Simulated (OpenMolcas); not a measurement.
# Os³⁺ among point charges: CASSCF levels and susceptibility

Aim: the splitting of the states of Os³⁺ in the field of 6 point charges, its lowest levels with spin-orbit coupling and its magnetic susceptibility.

The numbers are computed with OpenMolcas 26.06 (state-averaged CASSCF, spin-orbit coupling by RASSI with atomic mean-field integrals), except any that are marked as measured or tabulated.

1 further run of the same task is left out (it didn't finish).

## Step 1: The atom as given

* Species: Os³⁺ (osmium, Z = 76, 73 electrons)
* Basis: ANO-RCC-VTZP [8s7p5d3f2g1h], 104 functions
* Scalar Hamiltonian: DKH2, point nucleus
* Inactive shells: 1s 2s 2p 3s 3p 3d 4s 4p 4d 4f 5s 5p
* Active space: 5 electrons in 5 orbitals (5d)
* Some configurations of this space: 5d⁵
* Orbitals: optimised for each spin and parity, averaged over all roots

Outer shells as boxes (Hund's rule):

5d5
```
5d [↑ ][↑ ][↑ ][↑ ][↑ ]
```

The ion sits among 6 point charges of -1.7 e arranged as an octahedron (Oh), 1.9 Å from the ion. The active orbitals were held to one l.

The work runs as a chain of OpenMolcas steps in one folder; each step below is one input file. Labels, J, g values, rates, χT and fits are worked out afterwards by a script from the matrices that RASSI stores. The input lists half of the charges; inversion (Group=XYZ) makes the rest.

## Step 2: One- and two-electron integrals

Contents of a.inp:

```
&GATEWAY
Coord
1

Os 0.0 0.0 0.0
Basis=ANO-RCC-VTZP
Group=XYZ
NoMove
AngMom=0.0 0.0 0.0
AMFI
XField
3 Angstrom 0
1.900000 0.000000 0.000000 -1.700000
0.000000 1.900000 0.000000 -1.700000
0.000000 0.000000 1.900000 -1.700000
&SEWARD
```

Started as:

```sh
$ OMP_NUM_THREADS=1 MOLCAS_MEM=1689 MOLCAS_PROJECT=a pymolcas a.inp > a.log
```

Output:

```text
Basis set label: OS.ANO-RCC...8S7P5D3F2G1H.

      Electronic valence basis set:
      ------------------
      Associated Effective Charge  76.000000 au
      Associated Actual Charge     76.000000 au
      Nuclear Model: Point charge

      Shell  nPrim  nBasis  Cartesian Spherical Contaminant
         s      24       8        X
         p      21       7        X
         d      15       5                 X
         f      11       3                 X
         g       4       2                 X
         h       2       1                 X
                  Relativistic Douglas-Kroll-Hess integrals:
                    - DKH order of Hamiltonian: 2
                    - DKH order of Properties : 0
                  Atomic mean-field integrals
```

## Step 3: CASSCF: sextets of even parity, 1 root

Contents of a.inp:

```
&RASSCF
FileOrb=start.orb
Symmetry=1
Spin=6
nActEl=5 0 0
Inactive=15 19
Ras2=5 0
CIRoot=1 1 1
SDav=1
CIMx=300
Iter=120 100
PrWF=0.3
OrbListing=Nothing
MaxOrb=0
SupSym
1
25 4 5 6 7 8 10 11 12 13 14 16 17 18 19 20 24 25 26 27 28 29 30 31 32
33
0
>>> COPY $Project.JobIph JOB001
```

Started as:

```sh
$ OMP_NUM_THREADS=1 MOLCAS_MEM=1689 MOLCAS_PROJECT=a pymolcas a.inp > a.log
```

start.orb holds the contracted functions of the basis, ordered by shell, or the orbitals of the step before.

Output:

```text
Wave function specifications:
      -----------------------------

      Number of closed shell electrons          68
      Number of electrons in active shells       5
      Max number of holes in RAS1 space          0
      Max nr of electrons in RAS3 space          0
      Number of inactive orbitals               34
      Number of active orbitals                  5
      Number of secondary orbitals              65
      Spin quantum number                      2.5
      State symmetry                             1
Orbital specifications:
      -----------------------

      Symmetry species                           1   2
                                                ag  au
      Frozen orbitals                            0   0
      Inactive orbitals                         15  19
      Active orbitals                            5   0
      RAS1 orbitals                              0   0
      RAS2 orbitals                              5   0
      RAS3 orbitals                              0   0
      Secondary orbitals                        31  34
      Deleted orbitals                           0   0
      Number of basis functions                 51  53
      Number of CSFs                             1
      Number of root(s) required                 1
      Iter CI   SX   CI       RASSCF       Energy    max ROT     max BLB   max BLB  Level Ln srch  Step   QN
          iter iter root      energy       change     param      element    value   shift minimum  type update
 Nr of preliminary CI iterations:   1
      Total energies have been shifted. Add               -17000.00 au
        1   1   12    1  -244.24624012    0.00E+00   2.14E-01*  18  26 1  2.48E-01*  0.00   0.00    SX    NO
        2   1   13    1  -244.36941274   -1.23E-01*  5.57E-02   11  30 2 -1.54E-01*  0.00   0.00    SX    NO
        3   1   12    1  -244.37354289   -4.13E-03*  3.99E-02   11  30 2  1.55E-01*  0.00   0.00    SX    NO
        4   1   13    1  -244.37565826   -2.12E-03*  3.37E-02   11  30 2 -1.45E-01*  0.00   0.00    SX    NO
        5   1   12    1  -244.37683858   -1.18E-03*  1.53E-02   11  30 2  1.43E-01*  0.00   0.51    LS   YES
        6   1   11    1  -244.39127040   -1.44E-02*  1.48E-03   11  30 2  1.07E-02*  0.00   1.08    QN   YES
        7   1    8    1  -244.39134572   -7.53E-05*  1.21E-04   17  23 2  2.21E-04*  0.00   0.98    QN   YES
        8   1    7    1  -244.39134579   -6.19E-08*  2.50E-05   15  41 2  3.54E-05   0.00   0.92    QN   YES
        9   1    5    1  -244.39134579   -2.36E-09   1.52E-06   11  37 2 -1.08E-05   0.00   0.90    QN   YES
      Convergence after  9 iterations
       10   1    5    1  -244.39134579   -7.64E-11   1.52E-06   15  23 1 -4.37E-07   0.00   0.90    QN   YES
      Natural orbitals and occupation numbers for root  1
      sym 1:   1.000000   1.000000   1.000000   1.000000   1.000000
::    RASSCF root number  1 Total energy: -17244.39134579
```

## Step 4: Reference wave functions, quartets of even parity, 24 roots

Contents of a.inp:

```
&RASSCF
FileOrb=start.orb
Symmetry=1
Spin=4
nActEl=5 0 0
Inactive=15 19
Ras2=5 0
CIRoot=24 24 1
SDav=24
CIMx=300
Iter=120 100
PrWF=0.3
OrbListing=Nothing
MaxOrb=0
SupSym
1
25 4 5 6 7 8 10 11 12 13 14 16 17 18 19 20 24 25 26 27 28 29 30 31 32
33
0
>>> COPY $Project.JobIph JOB002
```

Output:

```text
Wave function specifications:
      -----------------------------

      Number of closed shell electrons          68
      Number of electrons in active shells       5
      Max number of holes in RAS1 space          0
      Max nr of electrons in RAS3 space          0
      Number of inactive orbitals               34
      Number of active orbitals                  5
      Number of secondary orbitals              65
      Spin quantum number                      1.5
      State symmetry                             1
Orbital specifications:
      -----------------------

      Symmetry species                           1   2
                                                ag  au
      Frozen orbitals                            0   0
      Inactive orbitals                         15  19
      Active orbitals                            5   0
      RAS1 orbitals                              0   0
      RAS2 orbitals                              5   0
      RAS3 orbitals                              0   0
      Secondary orbitals                        31  34
      Deleted orbitals                           0   0
      Number of basis functions                 51  53
      Number of CSFs                            24
      Number of root(s) required                24
      Iter CI   SX   CI       RASSCF       Energy    max ROT     max BLB   max BLB  Level Ln srch  Step   QN
          iter iter root      energy       change     param      element    value   shift minimum  type update
 Nr of preliminary CI iterations:   1
      Total energies have been shifted. Add               -17000.00 au
        1   1    8    0  -244.24684061    0.00E+00   2.54E-02   17  25 1 -1.28E-02*  0.00   0.00    SX    NO
        2   1   11    0  -244.24782428   -9.84E-04*  8.42E-03   19  23 2 -1.06E-02*  0.00   0.00    SX    NO
        3   1   11    0  -244.24791060   -8.63E-05*  4.72E-03   10  30 2 -8.46E-03*  0.00   0.00    SX    NO
        4   1   11    0  -244.24792362   -1.30E-05*  3.21E-03   10  30 2  8.90E-03*  0.00   0.00    SX    NO
        5   1   11    0  -244.24792824   -4.61E-06*  1.57E-03   10  30 2 -8.91E-03*  0.00   0.51    LS   YES
        6   1    8    0  -244.24798872   -6.05E-05*  2.19E-04   10  37 2  3.62E-04*  0.00   1.01    QN   YES
        7   1    8    0  -244.24798885   -1.26E-07*  6.24E-05   10  37 2 -1.13E-04*  0.00   0.74    QN   YES
        8   1    3    0  -244.24798887   -1.85E-08* -2.78E-07   19  23 2 -1.37E-06   0.00   1.00    QN   YES
        9   1    2    0  -244.24798887   -2.18E-11   1.09E-07   19  23 2 -2.67E-07   0.00   1.01    QN   YES
      Convergence after  9 iterations
       10   1    2    0  -244.24798887   -3.64E-12   1.09E-07   19  26 2 -1.39E-07   0.00   1.01    QN   YES
      Natural orbitals and occupation numbers for root  1
      sym 1:   1.006222   1.953776   0.045833   1.014206   0.979962
      Natural orbitals and occupation numbers for root  2
      sym 1:   1.046009   0.076142   0.948061   1.922672   1.007115
      Natural orbitals and occupation numbers for root  3
      sym 1:   1.930968   1.007302   0.956448   1.037263   0.068018
::    RASSCF root number  1 Total energy: -17244.33313294
::    RASSCF root number  2 Total energy: -17244.33313294
::    RASSCF root number  3 Total energy: -17244.33313294
::    RASSCF root number  4 Total energy: -17244.30904896
::    RASSCF root number  5 Total energy: -17244.30904896
::    RASSCF root number  6 Total energy: -17244.30904896
::    RASSCF root number  7 Total energy: -17244.27850738
::    RASSCF root number  8 Total energy: -17244.27850738
::    RASSCF root number  9 Total energy: -17244.27723501
::    RASSCF root number 10 Total energy: -17244.26801533
::    RASSCF root number 11 Total energy: -17244.26801533
::    RASSCF root number 12 Total energy: -17244.26801533
::    RASSCF root number 13 Total energy: -17244.24985598
::    RASSCF root number 14 Total energy: -17244.24985598
::    RASSCF root number 15 Total energy: -17244.22684929
::    RASSCF root number 16 Total energy: -17244.22684929
::    RASSCF root number 17 Total energy: -17244.22684929
::    RASSCF root number 18 Total energy: -17244.19335584
::    RASSCF root number 19 Total energy: -17244.18246270
::    RASSCF root number 20 Total energy: -17244.18246270
::    RASSCF root number 21 Total energy: -17244.18246270
::    RASSCF root number 22 Total energy: -17244.15529584
::    RASSCF root number 23 Total energy: -17244.15529584
::    RASSCF root number 24 Total energy: -17244.15529584
```

## Step 5: CASSCF: doublets of even parity, 75 roots

Contents of a.inp:

```
&RASSCF
FileOrb=start.orb
Symmetry=1
Spin=2
nActEl=5 0 0
Inactive=15 19
Ras2=5 0
CIRoot=75 75 1
SDav=75
CIMx=300
Iter=120 100
PrWF=0.3
OrbListing=Nothing
MaxOrb=0
SupSym
1
25 4 5 6 7 8 10 11 12 13 14 16 17 18 19 20 24 25 26 27 28 29 30 31 32
33
0
>>> COPY $Project.JobIph JOB003
```

Output:

```text
Wave function specifications:
      -----------------------------

      Number of closed shell electrons          68
      Number of electrons in active shells       5
      Max number of holes in RAS1 space          0
      Max nr of electrons in RAS3 space          0
      Number of inactive orbitals               34
      Number of active orbitals                  5
      Number of secondary orbitals              65
      Spin quantum number                      0.5
      State symmetry                             1
Orbital specifications:
      -----------------------

      Symmetry species                           1   2
                                                ag  au
      Frozen orbitals                            0   0
      Inactive orbitals                         15  19
      Active orbitals                            5   0
      RAS1 orbitals                              0   0
      RAS2 orbitals                              5   0
      RAS3 orbitals                              0   0
      Secondary orbitals                        31  34
      Deleted orbitals                           0   0
      Number of basis functions                 51  53
      Number of CSFs                            75
      Number of root(s) required                75
      Iter CI   SX   CI       RASSCF       Energy    max ROT     max BLB   max BLB  Level Ln srch  Step   QN
          iter iter root      energy       change     param      element    value   shift minimum  type update
 Nr of preliminary CI iterations:   1
      Total energies have been shifted. Add               -17000.00 au
        1   1   10    0  -244.16267590    0.00E+00  -1.29E-02   19  27 1 -6.48E-03*  0.00   0.00    SX    NO
        2   1   11    0  -244.16304498   -3.69E-04*  4.41E-03   19  23 2 -6.58E-03*  0.00   0.00    SX    NO
        3   1   11    0  -244.16307631   -3.13E-05*  2.52E-03   10  30 2 -5.29E-03*  0.00   0.00    SX    NO
        4   1   10    0  -244.16308113   -4.82E-06*  1.75E-03   10  30 2  5.59E-03*  0.00   0.00    SX    NO
        5   1   10    0  -244.16308273   -1.60E-06*  8.58E-04   10  30 2 -5.63E-03*  0.00   0.51    LS   YES
        6   1    8    0  -244.16310715   -2.44E-05*  1.16E-04   10  37 2  2.18E-04*  0.00   1.00    QN   YES
        7   1    7    0  -244.16310719   -4.81E-08*  3.29E-05   10  37 2 -7.26E-05   0.00   0.73    QN   YES
        8   1    3    0  -244.16310720   -7.38E-09  -1.44E-07   18  24 2 -9.13E-07   0.00   1.00    QN   YES
      Convergence after  8 iterations
        9   1    3    0  -244.16310720    0.00E+00  -1.44E-07   18  24 2 -1.81E-07   0.00   1.00    QN   YES
      Natural orbitals and occupation numbers for root  1
      sym 1:   0.046742   1.951520   1.958785   1.011986   0.030967
      Natural orbitals and occupation numbers for root  2
      sym 1:   0.048314   1.011114   0.028921   1.958107   1.953544
      Natural orbitals and occupation numbers for root  3
      sym 1:   1.939891   1.027289   0.064223   1.944213   0.024383
::    RASSCF root number  1 Total energy: -17244.32950441
::    RASSCF root number  2 Total energy: -17244.32950441
::    RASSCF root number  3 Total energy: -17244.32950441
::    RASSCF root number  4 Total energy: -17244.28242791
::    RASSCF root number  5 Total energy: -17244.27824849
::    RASSCF root number  6 Total energy: -17244.27824849
::    RASSCF root number  7 Total energy: -17244.27824849
::    RASSCF root number  8 Total energy: -17244.27347649
::    RASSCF root number  9 Total energy: -17244.27347649
::    RASSCF root number 10 Total energy: -17244.27347649
::    RASSCF root number 11 Total energy: -17244.26614472
::    RASSCF root number 12 Total energy: -17244.26614472
::    RASSCF root number 13 Total energy: -17244.24313085
::    RASSCF root number 14 Total energy: -17244.24313085
::    RASSCF root number 15 Total energy: -17244.24313085
::    RASSCF root number 16 Total energy: -17244.23228457
::    RASSCF root number 17 Total energy: -17244.22928159
::    RASSCF root number 18 Total energy: -17244.22928159
::    RASSCF root number 19 Total energy: -17244.22829267
::    RASSCF root number 20 Total energy: -17244.22829267
::    RASSCF root number 21 Total energy: -17244.22829267
::    RASSCF root number 22 Total energy: -17244.21722310
::    RASSCF root number 23 Total energy: -17244.21722310
::    RASSCF root number 24 Total energy: -17244.21722310
::    RASSCF root number 25 Total energy: -17244.21278534
::    RASSCF root number 26 Total energy: -17244.19762794
::    RASSCF root number 27 Total energy: -17244.19762794
::    RASSCF root number 28 Total energy: -17244.19380713
::    RASSCF root number 29 Total energy: -17244.19380713
::    RASSCF root number 30 Total energy: -17244.19380713
```

(Continued in part 2 of 2.)

Timing: the OpenMolcas run behind this needed 51 s (wall time) on one thread of Intel Xeon Platinum 8259CL (Skylake/Cascade Lake). The host was shared with other jobs, which can slow a run.
